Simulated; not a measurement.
# Ti16I: the cost of one run

Program: an electronic-structure code. Level of theory: DFT PBE, scalar-relativistic, plane waves, PAW. These are calculated values, not measurements.

## Step 1: The structure to begin with

The structure is trigonal, space group P3m1 (No. 156). The conventional cell has a = 5.742 Å, b = 5.742 Å, c = 27.532 Å, α = 90.00°, β = 90.00°, γ = 120.00°. Ti (site symmetry 3m) has 9 Ti at 2.87 Å as nearest neighbours. Ti (site symmetry m) has 9 Ti at 2.87 Å as nearest neighbours. Around Ti (site symmetry m) lie 12 Ti at 2.87 Å. Around Ti (site symmetry 3m) lie 12 Ti at 2.87 Å. Around Ti (site symmetry m) lie 9 Ti at 2.87 Å and 1 I at 3.00 Å. Only part of the 9 independent sites is listed.

Structure file:

```
CELL_PARAMETERS angstrom
5.74171 0.00000 0.00000
-2.87085 4.97246 0.00000
0.00000 0.00000 27.53213
ATOMIC_POSITIONS crystal
Ti 0.33333 0.16667 0.32689
Ti 0.33333 0.66667 0.32689
Ti 0.83333 0.16667 0.32689
Ti 0.83333 0.66667 0.32689
Ti 0.16667 0.33333 0.41203
Ti 0.16667 0.83333 0.41203
Ti 0.66667 0.33333 0.41203
Ti 0.66667 0.83333 0.41203
Ti 0.00000 0.00000 0.49717
Ti 0.00000 0.50000 0.49717
Ti 0.50000 0.00000 0.49717
Ti 0.50000 0.50000 0.49717
Ti 0.33333 0.16667 0.58231
Ti 0.33333 0.66667 0.58231
Ti 0.83333 0.16667 0.58231
Ti 0.83333 0.66667 0.58231
I 0.66667 0.83333 0.67311
```

Slab cut from the bulk at the bulk's listed lattice constants, lower half held.

## Step 2: Relaxing the atoms

input.yaml

```yaml
crystal:
  lattice:
    - [5.74170706, 0.0, 0.0]
    - [-2.87085354, 4.97246418, 0.0]
    - [0.0, 0.0, 27.5321260444]
  atoms:
    - { symbol: Ti, position: [0.333333335, 0.166666665, 0.3268908469] }
    - { symbol: Ti, position: [0.333333335, 0.666666665, 0.3268908469] }
    - { symbol: Ti, position: [0.833333335, 0.166666665, 0.3268908469] }
    - { symbol: Ti, position: [0.833333335, 0.666666665, 0.3268908469] }
    - { symbol: Ti, position: [0.166666665, 0.333333335, 0.412029281] }
    - { symbol: Ti, position: [0.166666665, 0.833333335, 0.412029281] }
    - { symbol: Ti, position: [0.666666665, 0.333333335, 0.412029281] }
    - { symbol: Ti, position: [0.666666665, 0.833333335, 0.412029281] }
    - { symbol: Ti, position: [0.0, 0.0, 0.497167706] }
    - { symbol: Ti, position: [0.0, 0.5, 0.497167706] }
    - { symbol: Ti, position: [0.5, 0.0, 0.497167706] }
    - { symbol: Ti, position: [0.5, 0.5, 0.497167706] }
    - { symbol: Ti, position: [0.333333335, 0.166666665, 0.5823061401] }
    - { symbol: Ti, position: [0.333333335, 0.666666665, 0.5823061401] }
    - { symbol: Ti, position: [0.833333335, 0.166666665, 0.5823061401] }
    - { symbol: Ti, position: [0.833333335, 0.666666665, 0.5823061401] }
    - { symbol: I, position: [0.6666666683, 0.8333333317, 0.6731091531], spin: 1.0 }
basis:
  ecutwfc: 420.0
  fft_grid_basis: typed
kpoints:
  mp_grid: { grid: [6, 6, 1] }
hamiltonian:
  xc: pbe
  pseudopotentials: { kind: paw }
scf:
  occupations: { method: gaussian, width: 0.1 }
output:
  forces: true
  eigenvalues: true
  populations: true
efield:
  axis: 3
  dipole_correction: true
  ramp_width: 0.04
magnetization:
  spin_polarized: true
relax:
  adjacent_minimum: "off"
  f_tol: 0.04
  max_steps: 40
  constraints: [{ sites: [0, 1, 2, 3, 4, 5, 6, 7] }]
```

Command:

```sh
dft run input.yaml --threads 4 --pin off --max-ram 8847MiB --backend cpu --events-out ev --progress --plain --runs-dir out
```

Q: Estimate wall time and peak memory on 4 threads of Arm Neoverse V1, shared host.

About 19 min, with a peak of 4 GiB.
